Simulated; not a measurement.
# Mo2C: a trial structure relaxed, part 3 of 4

Aim: relax a trial structure of Mo2C and see where it ends.

DFT PBE, scalar-relativistic, plane waves, PAW. Earlier steps stand in the parts before.

## Step 4: Spin check on a coarse mesh

File input.yaml:

```yaml
crystal:
  lattice:
    - [4.7543173393, 0.0, 0.0]
    - [0.0, 6.0561203089, 0.0]
    - [0.0, 0.0, 5.2185179055]
  atoms:
    - { symbol: Mo, position: [0.2473431402, 0.1234823321, 0.07965768], spin: 1.0 }
    - { symbol: Mo, position: [0.2526568598, 0.3765176679, 0.57965768], spin: 1.0 }
    - { symbol: Mo, position: [0.7473431402, 0.3765176679, 0.92034232], spin: 1.0 }
    - { symbol: Mo, position: [0.7526568598, 0.1234823321, 0.42034232], spin: 1.0 }
    - { symbol: Mo, position: [0.7526568598, 0.8765176679, 0.92034232], spin: 1.0 }
    - { symbol: Mo, position: [0.7473431402, 0.6234823321, 0.42034232], spin: 1.0 }
    - { symbol: Mo, position: [0.2526568598, 0.6234823321, 0.07965768], spin: 1.0 }
    - { symbol: Mo, position: [0.2473431402, 0.8765176679, 0.57965768], spin: 1.0 }
    - { symbol: C, position: [0.0, 0.3776218291, 0.25] }
    - { symbol: C, position: [0.5, 0.1223781709, 0.75] }
    - { symbol: C, position: [0.0, 0.6223781709, 0.75] }
    - { symbol: C, position: [0.5, 0.8776218291, 0.25] }
basis:
  ecutwfc: 420
kpoints:
  mp_grid: { grid: [4, 4, 4] }
hamiltonian:
  xc: pbe
scf:
  occupations: { method: gaussian, width: 0.1 }
  lower_state_search: "off"
output:
  forces: true
  stress: true
  eigenvalues: true
  populations: true
magnetization:
  spin_polarized: true
```

Started as:

```sh
$ dft run input.yaml --threads 1 --pin off --max-ram 2560MiB --backend cpu --events-out ev --progress --plain --runs-dir out
```

Output, shortened:

```text
[...]
SCF converged after 14 iterations
Magnetization: -0.0000 μB (64.0000 up, 64.0000 down)
Absolute magnetization: 0.0000 μB (∫|ρ↑−ρ↓|, with the PAW one-centre terms)
Spin contamination: 0.0000 ħ² per cell (⟨S²⟩ above its minimum at these occupations)
[...]
Free energy (F): -40653.637595 eV
[...]
E sigma→0 (E₀):  -40653.618236 eV
Entropy (-TS):   -0.038719 eV (-3.227 meV/atom)
Fermi energy:    19.700109 eV
[...]
  site symbol       q [e]    m [muB]
     0     Mo     13.6259    -0.0000
     1     Mo     13.6259    -0.0000
     2     Mo     13.6259    -0.0000
     3     Mo     13.6259    -0.0000
     4     Mo     13.6259    -0.0000
     5     Mo     13.6259    -0.0000
     6     Mo     13.6259    -0.0000
     7     Mo     13.6259    -0.0000
     8      C      4.5989     0.0000
     9      C      4.5989     0.0000
    10      C      4.5989     0.0000
    11      C      4.5989     0.0000
  spilling = 0.004666 (of n_electrons = 128.000000)
```

Wall time 70 s (1 thread of Intel Xeon Platinum 8259CL at 2.50GHz (Skylake/Cascade Lake), shared host); peak memory 0.77 GiB.

Per atom:

```csv
atom,Löwdin electrons
Mo1,13.63
Mo2,13.63
Mo3,13.63
Mo4,13.63
Mo5,13.63
Mo6,13.63
Mo7,13.63
Mo8,13.63
C9,4.60
C10,4.60
C11,4.60
C12,4.60
```

The Löwdin counts miss 0.60 of the 128 electrons, which the atomic orbitals do not span, so they are no charges.

The same cell is solved with trial moments on Mo. The largest site moment that stays is 0.00 μB and the cell's total 0.00 μB. The workflow keeps spin only above 0.25 μB on a site, so the next run goes without spin.

(Continued in part 4 of 4.)
